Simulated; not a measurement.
# BGeH (singlet): from Hartree-Fock to the top rungs at distance B2–H3 = 3.202 Å, cc-pVDZ

How much of the correlation energy of BGeH (singlet) does each wave-function method recover here?

The runs use an electronic-structure code, Gaussian basis; cc-pVDZ, core rule «outside noble gas», up to 15 orbitals frozen.

Plan: UHF; CCSD(T) on RHF; CCSD(T) on UHF; BCCD(T) on RHF; CISD; CCSDT(Q) on RHF; CCSDT(Q) on UHF; CASSCF and MRCISD+Q, 2 electrons in 2 orbitals; CASSCF and NEVPT2, 2 electrons in 2 orbitals; CASSCF and MRCISD+Q, 8 electrons in 9 orbitals; CASSCF and NEVPT2, 8 electrons in 9 orbitals.

16 further runs of the same task are left out: 12 that didn't finish, 4 set aside as unsound or not needed.

### 1 What is computed

The geometry derives from a PBE0/def2-TZVP stationary point (not a proven minimum). One bond is set to the value named and the two fragments are kept rigid. No spin-orbit coupling is included. The filled d shell of Ge may be among the frozen orbitals whatever the setting's name suggests; the logs give the count.

3 atoms, charge 0, spin multiplicity 1.

Atoms are counted from 1 here; the program's logs count them from 0.

Bond lengths: Ge1–B2 1.963 Å.

In the tables R marks a restricted determinant and U an unrestricted one; 'valence' is the active space of 8 electrons in 9 orbitals; 'pair' is the active space of 2 electrons in 2 orbitals; energies count from the table's Hartree-Fock row.

### 2 UHF

Input file in.yaml:

```yaml
crystal:
  periodic: [false, false, false]
  atoms:
    - {symbol: Ge, position_ang: [0.000000, 0.000000, -2.375873]}
    - {symbol: B, position_ang: [0.000000, 0.000000, -0.413063]}
    - {symbol: H, position_ang: [0.000000, 0.000000, 2.788937]}
basis:
  gaussian: {orbitals: cc-pVDZ}
magnetization: {spin_polarized: true, initial_magnetization: 0}
hamiltonian: {xc: hf}
output: {orbitals: {seedname: orbitals}}
```

Launch:

```console
dft run in.yaml --threads 1 --pin off --events-out ev --progress --plain --max-ram 2393MiB
```

Log, cut to the lines that bear on the results:

```text
Functional definition: HF
  name "HF"
  cite "Fock, Z. Phys. 61, 126 (1930) doi:10.1007/BF01340294"
  parent pbe
[...]
504 factors; integrals over basis functions are off by at most 1.0e-3 eV
[...]
mean field -57154.13275120 eV, -2100.3756381439 hartree, gradient 7.3e-6 eV, S^2 2.050311; 12 other end points of the search recorded, 0 dependent functions left out
reference -57154.13275120 eV, -2100.3756381439 hartree; 19, 19 occupied and 27, 27 virtual orbitals, 504 factors
Total energy: -57154.13275120 eV, -2100.3756381439 hartree
```

Run time: 3.4 s. Hardware: 1 thread of Intel Xeon 6975P-C, shared host.

From the report: ⟨S²⟩ of the determinant 2.050 (pure singlet: 0.00). The determinant is far from a pure spin state, so its energy mixes those of several spin states (harmless only where they are near-degenerate, as at dissociation).

The unrestricted solution breaks the spin symmetry, so the restricted determinant is unstable here.

### 3 CCSD(T) on RHF

in.yaml, as its differences from that of step 2:

```diff
@@ -8,4 +8,3 @@
   gaussian: {orbitals: cc-pVDZ}
-magnetization: {spin_polarized: true, initial_magnetization: 0}
-hamiltonian: {xc: hf}
-output: {orbitals: {seedname: orbitals}}
+magnetization: {spin_polarized: false}
+correlation: {method: ccsd_t, electrons: outside_noble_gas}
```

Same command.

Log, cut to the lines that bear on the results:

```text
Functional definition: HF
  name "HF"
  cite "Fock, Z. Phys. 61, 126 (1930) doi:10.1007/BF01340294"
  parent pbe
[...]
504 factors; integrals over basis functions are off by at most 1.0e-3 eV
[...]
mean field -57150.12680647 eV, -2100.2284223905 hartree, gradient 5.0e-6 eV, S^2 0.000000; 9 other end points of the search recorded, 0 dependent functions left out; unrestricted orbitals would lower it
[...]
determinant -57150.12680647 eV, -2100.2284223905 hartree, with singles and doubles -57156.99224567 eV, -2100.4807226274 hartree
determinant -57147.35286110 eV, -2100.1264817784 hartree, with singles and doubles -57155.03246349 eV, -2100.4087019607 hartree
determinant -57144.96634014 eV, -2100.0387787508 hartree, with singles and doubles -57152.48002409 eV, -2100.3149015430 hartree
[...]
unrestricted determinant -57154.13275120 eV, -2100.3756381438 hartree, S^2 2.0503
15 core orbitals not correlated: weight in the atoms' cores, before any rotation towards them, 1.000 or more for the frozen orbitals, at most 0.000 for the correlated occupied ones
reference -57150.12680647 eV, -2100.2284223905 hartree; 4, 4 occupied and 27, 27 virtual orbitals, 504 factors
second order -5.01763901 eV of doubles, -0.00000000 eV of singles
cycle   1  -5.10731209 eV  change    -1.3e0 eV  update   1.6e-1
[...]
cycle  19  -6.83063593 eV  change   -4.8e-8 eV  update   2.8e-6
perturbative correction -0.69607069 eV, -0.0255801260 hartree
WARN: these amplitudes may be one of several solutions (largest doubles amplitude 0.62, level shift 4.26 eV)
Total energy: -57157.65351308 eV, -2100.5050237567 hartree
```

Wall time 4.9 s (1 thread of Intel Xeon 6975P-C, shared host).

From the report: correlation -7.5267 eV; T1 0.060; largest double amplitude 0.62. The report flags that the cluster equations may have other roots.

### 4 CCSD(T) on UHF

in.yaml, as its differences from that of step 3:

```diff
@@ -8,3 +8,3 @@
   gaussian: {orbitals: cc-pVDZ}
-magnetization: {spin_polarized: false}
+magnetization: {spin_polarized: true, initial_magnetization: 0}
 correlation: {method: ccsd_t, electrons: outside_noble_gas}
```

The command is unchanged.

Log, cut to the lines that bear on the results:

```text
Functional definition: HF
  name "HF"
  cite "Fock, Z. Phys. 61, 126 (1930) doi:10.1007/BF01340294"
  parent pbe
[...]
504 factors; integrals over basis functions are off by at most 1.0e-3 eV
[...]
mean field -57154.13275120 eV, -2100.3756381439 hartree, gradient 9.5e-6 eV, S^2 2.050311; 29 other end points of the search recorded, 0 dependent functions left out
determinant -57154.13275120 eV, -2100.3756381439 hartree, with singles and doubles -57157.69553242 eV, -2100.5065679389 hartree
determinant -57154.11656997 eV, -2100.3750434946 hartree, with singles and doubles -57157.75914582 eV, -2100.5089056884 hartree
determinant -57153.12901963 eV, -2100.3387516890 hartree, with singles and doubles -57157.02672336 eV, -2100.4819896593 hartree
determinant -57153.12793391 eV, -2100.3387117898 hartree, with singles and doubles -57157.19476771 eV, -2100.4881651754 hartree
[...]
determinant -57154.13275120 eV, -2100.3756381439 hartree, with singles and doubles -57157.71603693 eV, -2100.5073214659 hartree
determinant -57154.11656997 eV, -2100.3750434946 hartree, with singles and doubles -57157.77531662 eV, -2100.5094999543 hartree
determinant -57152.39699449 eV, -2100.3118502613 hartree, with singles and doubles -57157.23349597 eV, -2100.4895884124 hartree
15 core orbitals not correlated: weight in the atoms' cores, before any rotation towards them, 0.999 or more for the frozen orbitals, at most 0.000 for the correlated occupied ones
reference -57154.11656997 eV, -2100.3750434946 hartree; 4, 4 occupied and 27, 27 virtual orbitals, 504 factors
second order -2.71131252 eV of doubles, -0.00000000 eV of singles
cycle   1  -3.65874474 eV  change    1.9e-6 eV  update   5.0e-6
perturbative correction -0.23896453 eV, -0.0087817846 hartree
WARN: the results are in doubt because among natural orbitals the method converges to other amplitudes
Total energy: -57158.01427924 eV, -2100.5182816684 hartree
In doubt: among natural orbitals the method converges to other amplitudes
```

Run time: 16 s. Hardware: 1 thread of Intel Xeon 6975P-C, shared host.

From the report: ⟨S²⟩ of the determinant 2.001 (pure singlet: 0.00); correlation -3.8977 eV; T1 0.051; largest double amplitude 0.14. The determinant is far from a pure spin state, so its energy mixes those of several spin states (harmless only where they are near-degenerate, as at dissociation). The program marks this result as in doubt; its last lines say why.

### 5 BCCD(T) on RHF

in.yaml, as its differences from that of step 4:

```diff
@@ -8,3 +8,3 @@
   gaussian: {orbitals: cc-pVDZ}
-magnetization: {spin_polarized: true, initial_magnetization: 0}
-correlation: {method: ccsd_t, electrons: outside_noble_gas}
+magnetization: {spin_polarized: false}
+correlation: {method: bccd_t, electrons: outside_noble_gas}
```

Same command.

Log, cut to the lines that bear on the results:

```text
Functional definition: HF
  name "HF"
  cite "Fock, Z. Phys. 61, 126 (1930) doi:10.1007/BF01340294"
  parent pbe
[...]
504 factors; integrals over basis functions are off by at most 1.0e-3 eV
[...]
mean field -57150.12680647 eV, -2100.2284223905 hartree, gradient 5.0e-6 eV, S^2 0.000000; 9 other end points of the search recorded, 0 dependent functions left out; unrestricted orbitals would lower it
[...]
determinant -57150.12680647 eV, -2100.2284223905 hartree, with singles and doubles -57156.99224567 eV, -2100.4807226274 hartree
determinant -57147.35286110 eV, -2100.1264817784 hartree, with singles and doubles -57155.03246349 eV, -2100.4087019607 hartree
determinant -57144.96634014 eV, -2100.0387787508 hartree, with singles and doubles -57152.48002409 eV, -2100.3149015430 hartree
[...]
unrestricted determinant -57154.13275120 eV, -2100.3756381438 hartree, S^2 2.0503
15 core orbitals not correlated: weight in the atoms' cores, before any rotation towards them, 1.000 or more for the frozen orbitals, at most 0.000 for the correlated occupied ones
reference -57150.12680647 eV, -2100.2284223905 hartree; 4, 4 occupied and 27, 27 virtual orbitals, 504 factors
second order -5.01763901 eV of doubles, -0.00000000 eV of singles
cycle   1  -5.16024343 eV  change    -1.3e0 eV  update   1.6e-1
[...]
cycle  22  -6.81493507 eV  change    2.3e-6 eV  update   8.2e-7
perturbative correction -0.67791371 eV, -0.0249128692 hartree
WARN: these amplitudes may be one of several solutions (largest doubles amplitude 0.60, level shift 4.26 eV)
Total energy: -57157.61965524 eV, -2100.5037795040 hartree
```

It took 5.5 s on 1 thread of Intel Xeon 6975P-C, shared host.

From the report: correlation -7.4928 eV; largest double amplitude 0.60. The report flags that the cluster equations may have other roots.

### 6 CISD

in.yaml, as its differences from that of step 5:

```diff
@@ -8,3 +8,2 @@
   gaussian: {orbitals: cc-pVDZ}
-magnetization: {spin_polarized: false}
-correlation: {method: bccd_t, electrons: outside_noble_gas}
+correlation: {active_space: {ras: {orbitals: [4, 0, 27], electrons: 8, max_holes: 2, max_particles: 2}, fixed_orbitals: true}}
```

Launched as before.

Log:

```text
Functional definition: HF
  name "HF"
  cite "Fock, Z. Phys. 61, 126 (1930) doi:10.1007/BF01340294"
  parent pbe
  exchange = exact_x
  correlation = 0
504 factors; integrals over basis functions are off by at most 1.0e-3 eV
mean field evaluation 1: about -57147.0651 eV, gradient 1.5e1 eV
mean field evaluation 2: about -57147.0743 eV, gradient 1.5e1 eV
mean field evaluation 4: about -57149.9725 eV, gradient 3.2e0 eV
mean field evaluation 8: about -57150.1140 eV, gradient 7.3e-1 eV
mean field evaluation 16: about -57140.4442 eV, gradient 2.0e1 eV
mean field evaluation 32: about -57150.1268 eV, gradient 2.3e-3 eV
mean field evaluation 64: about -57145.5203 eV, gradient 3.8e0 eV
mean field evaluation 96: about -57150.1254 eV, gradient 3.6e-1 eV
mean field -57150.12680647 eV, -2100.2284223905 hartree, gradient 5.0e-6 eV, S^2 0.000000; 9 other end points of the search recorded, 0 dependent functions left out
reference -57150.12680647 eV, -2100.2284223905 hartree; 19, 19 occupied and 27, 27 virtual orbitals, 504 factors
state -57155.87273662 eV, -2100.4395814289 hartree
Total energy: -57155.87273662 eV, -2100.4395814289 hartree
```

Run time: 1.1 s. Hardware: 1 thread of Intel Xeon 6975P-C, shared host.

From the report: 4,581 determinants.

### 7 CCSDT(Q) on RHF

in.yaml, as its differences from that of step 6:

```diff
@@ -8,2 +8,3 @@
   gaussian: {orbitals: cc-pVDZ}
-correlation: {active_space: {ras: {orbitals: [4, 0, 27], electrons: 8, max_holes: 2, max_particles: 2}, fixed_orbitals: true}}
+magnetization: {spin_polarized: false}
+correlation: {method: ccsdt_q, electrons: outside_noble_gas}
```

Launched as before.

Log, cut to the lines that bear on the results:

```text
Functional definition: HF
  name "HF"
  cite "Fock, Z. Phys. 61, 126 (1930) doi:10.1007/BF01340294"
  parent pbe
[...]
849 factors; integrals over basis functions are off by at most 2.3e-7 eV
[...]
mean field -57150.12683195 eV, -2100.2284233270 hartree, gradient 5.0e-6 eV, S^2 0.000000; 9 other end points of the search recorded, 0 dependent functions left out; unrestricted orbitals would lower it
[...]
determinant -57150.12683195 eV, -2100.2284233270 hartree, with singles and doubles -57156.99227404 eV, -2100.4807236699 hartree
determinant -57147.35289324 eV, -2100.1264829594 hartree, with singles and doubles -57155.03248067 eV, -2100.4087025921 hartree
determinant -57144.96639318 eV, -2100.0387806999 hartree, with singles and doubles -57152.48007692 eV, -2100.3149034846 hartree
[...]
unrestricted determinant -57154.13281774 eV, -2100.3756405894 hartree, S^2 2.0503
15 core orbitals not correlated: weight in the atoms' cores, before any rotation towards them, 1.000 or more for the frozen orbitals, at most 0.000 for the correlated occupied ones
reference -57150.12683195 eV, -2100.2284233270 hartree; 4, 4 occupied and 27, 27 virtual orbitals, 849 factors
second order -5.01769503 eV of doubles, -0.00000000 eV of singles
cycle   1  -5.10732426 eV  change    -1.3e0 eV  update   1.7e-1
[...]
cycle  37  -7.48490022 eV  change   -9.8e-7 eV  update   3.3e-7
perturbative correction -0.09883868 eV, -0.0036322547 hartree
WARN: these amplitudes may be one of several solutions (largest doubles amplitude 0.70, level shift 4.26 eV)
WARN: in the space of 8 natural orbitals, full CI finds another state of this spin 0.096 eV below this run's state, or below the method's energy where it doesn't find this run's state
Total energy: -57157.71057086 eV, -2100.5071205914 hartree
```

Wall time 8 s (1 thread of Intel Xeon 6975P-C, shared host).

From the report: correlation -7.5837 eV; T1 0.060; largest double amplitude 0.70. The report flags that the cluster equations may have other roots.

### 8 CCSDT(Q) on UHF

in.yaml, as its differences from that of step 7:

```diff
@@ -8,3 +8,3 @@
   gaussian: {orbitals: cc-pVDZ}
-magnetization: {spin_polarized: false}
+magnetization: {spin_polarized: true, initial_magnetization: 0}
 correlation: {method: ccsdt_q, electrons: outside_noble_gas}
```

Launched as before.

Log, cut to the lines that bear on the results:

```text
Functional definition: HF
  name "HF"
  cite "Fock, Z. Phys. 61, 126 (1930) doi:10.1007/BF01340294"
  parent pbe
[...]
849 factors; integrals over basis functions are off by at most 2.3e-7 eV
[...]
mean field -57154.13281774 eV, -2100.3756405894 hartree, gradient 1.8e-6 eV, S^2 2.050310; 26 other end points of the search recorded, 0 dependent functions left out
determinant -57154.13281774 eV, -2100.3756405894 hartree, with singles and doubles -57157.69559980 eV, -2100.5065704151 hartree
determinant -57154.11661817 eV, -2100.3750452662 hartree, with singles and doubles -57157.75919954 eV, -2100.5089076625 hartree
determinant -57153.12909776 eV, -2100.3387545603 hartree, with singles and doubles -57157.02678558 eV, -2100.4819919457 hartree
determinant -57153.11021006 eV, -2100.3380604501 hartree, with singles and doubles -57157.06836431 eV, -2100.4835199361 hartree
determinant -57152.65152351 eV, -2100.3212040304 hartree, with singles and doubles -57156.54768263 eV, -2100.4643852373 hartree
[...]
determinant -57154.11661817 eV, -2100.3750452662 hartree, with singles and doubles -57157.77536854 eV, -2100.5095018623 hartree
determinant -57152.39705588 eV, -2100.3118525173 hartree, with singles and doubles -57157.23355969 eV, -2100.4895907542 hartree
15 core orbitals not correlated: weight in the atoms' cores, before any rotation towards them, 0.999 or more for the frozen orbitals, at most 0.000 for the correlated occupied ones
reference -57154.11661817 eV, -2100.3750452662 hartree; 4, 4 occupied and 27, 27 virtual orbitals, 849 factors
second order -2.71132045 eV of doubles, -0.00000000 eV of singles
cycle   1  -3.23881399 eV  change   -5.3e-1 eV  update   9.2e-2
[...]
cycle  17  -4.19115228 eV  change   -2.9e-7 eV  update   4.4e-7
perturbative correction -0.22063380 eV, -0.0081081427 hartree
WARN: in the space of 8 natural orbitals, full CI finds another state of this spin 0.082 eV below this run's state, or below the method's energy where it doesn't find this run's state
WARN: the results are in doubt because among natural orbitals full CI differs from the method by +0.859 eV
Total energy: -57158.52840425 eV, -2100.5371754142 hartree
In doubt: among natural orbitals full CI differs from the method by +0.859 eV
```

Wall time 37 s (1 thread of Intel Xeon 6975P-C, shared host); peak memory 0.28 GiB.

From the report: ⟨S²⟩ of the determinant 2.001 (pure singlet: 0.00); correlation -4.4118 eV; T1 0.069; largest double amplitude 0.72. The determinant is far from a pure spin state, so its energy mixes those of several spin states (harmless only where they are near-degenerate, as at dissociation). The program marks this result as in doubt; its last lines say why.

### 9 CASSCF and MRCISD+Q, 2 electrons in 2 orbitals

in.yaml, as its differences from that of step 8:

```diff
@@ -8,3 +8,2 @@
   gaussian: {orbitals: cc-pVDZ}
-magnetization: {spin_polarized: true, initial_magnetization: 0}
-correlation: {method: ccsdt_q, electrons: outside_noble_gas}
+correlation: {method: fic_mrcisd_q, electrons: outside_noble_gas, active_space: {window: {electrons: 2, orbitals: 2}}}
```

Same command.

Log, cut to the lines that bear on the results:

```text
Functional definition: HF
  name "HF"
  cite "Fock, Z. Phys. 61, 126 (1930) doi:10.1007/BF01340294"
  parent pbe
[...]
504 factors; integrals over basis functions are off by at most 1.0e-3 eV
[...]
mean field -57150.12680647 eV, -2100.2284223905 hartree, gradient 5.0e-6 eV, S^2 0.000000; 9 other end points of the search recorded, 0 dependent functions left out; unrestricted orbitals would lower it
reference -57150.12680647 eV, -2100.2284223905 hartree; 19, 19 occupied and 27, 27 virtual orbitals, 504 factors
state -57153.16826226 eV, -2100.3401938294 hartree
contracted CI cycle   1: correlation 0.00000000 eV, 0.0000000000 hartree, residual 1.19e1 eV
contracted CI cycle   2: correlation -3.62344158 eV, -0.1331590219 hartree, residual 2.41e0 eV
contracted CI cycle   3: correlation -3.81630603 eV, -0.1402466598 hartree, residual 9.41e-1 eV
[...]
contracted CI cycle   6: correlation -3.85053489 eV, -0.1415045473 hartree, residual 7.97e-2 eV
contracted CI cycle   7: correlation -3.85083276 eV, -0.1415154939 hartree, residual 5.00e-2 eV
contracted CI cycle   8: correlation -3.85093671 eV, -0.1415193138 hartree, residual 2.96e-2 eV
contracted CI cycle   9: correlation -3.85097817 eV, -0.1415208373 hartree, residual 1.74e-2 eV
contracted CI cycle  10: correlation -3.85098931 eV, -0.1415212467 hartree, residual 7.61e-3 eV
contracted CI cycle  11: correlation -3.85099159 eV, -0.1415213308 hartree, residual 3.39e-3 eV
contracted CI cycle  12: correlation -3.85099197 eV, -0.1415213446 hartree, residual 1.32e-3 eV
contracted CI cycle  13: correlation -3.85099202 eV, -0.1415213463 hartree, residual 4.66e-4 eV
contracted CI cycle  14: correlation -3.85099202 eV, -0.1415213466 hartree, residual 1.75e-4 eV
state -57153.16826226 eV, -2100.3401938294 hartree; corrected -57157.58346144 eV, -2100.5024494063 hartree
Total energy: -57157.58346144 eV, -2100.5024494063 hartree
```

Run time: 1.8 s. Hardware: 1 thread of Intel Xeon 6975P-C, shared host.

From the report: 4 determinants; active occupations 1.31, 0.69.

### 10 CASSCF and NEVPT2, 2 electrons in 2 orbitals

in.yaml, as its differences from that of step 9:

```diff
@@ -8,2 +8,2 @@
   gaussian: {orbitals: cc-pVDZ}
-correlation: {method: fic_mrcisd_q, electrons: outside_noble_gas, active_space: {window: {electrons: 2, orbitals: 2}}}
+correlation: {method: sc_nevpt2, electrons: outside_noble_gas, active_space: {window: {electrons: 2, orbitals: 2}}}
```

The command is unchanged.

Log, cut to the lines that bear on the results:

```text
Functional definition: HF
  name "HF"
  cite "Fock, Z. Phys. 61, 126 (1930) doi:10.1007/BF01340294"
  parent pbe
[...]
504 factors; integrals over basis functions are off by at most 1.0e-3 eV
[...]
mean field -57150.12680647 eV, -2100.2284223905 hartree, gradient 5.0e-6 eV, S^2 0.000000; 9 other end points of the search recorded, 0 dependent functions left out; unrestricted orbitals would lower it
reference -57150.12680647 eV, -2100.2284223905 hartree; 19, 19 occupied and 27, 27 virtual orbitals, 504 factors
state -57153.16826226 eV, -2100.3401938294 hartree
state -57153.16826226 eV, -2100.3401938294 hartree; corrected -57156.39124359 eV, -2100.4586362085 hartree
Total energy: -57156.39124359 eV, -2100.4586362085 hartree
```

It took 1.6 s on 1 thread of Intel Xeon 6975P-C, shared host.

From the report: 4 determinants; active occupations 1.31, 0.69.

(Part 1 of 2 ends here.)
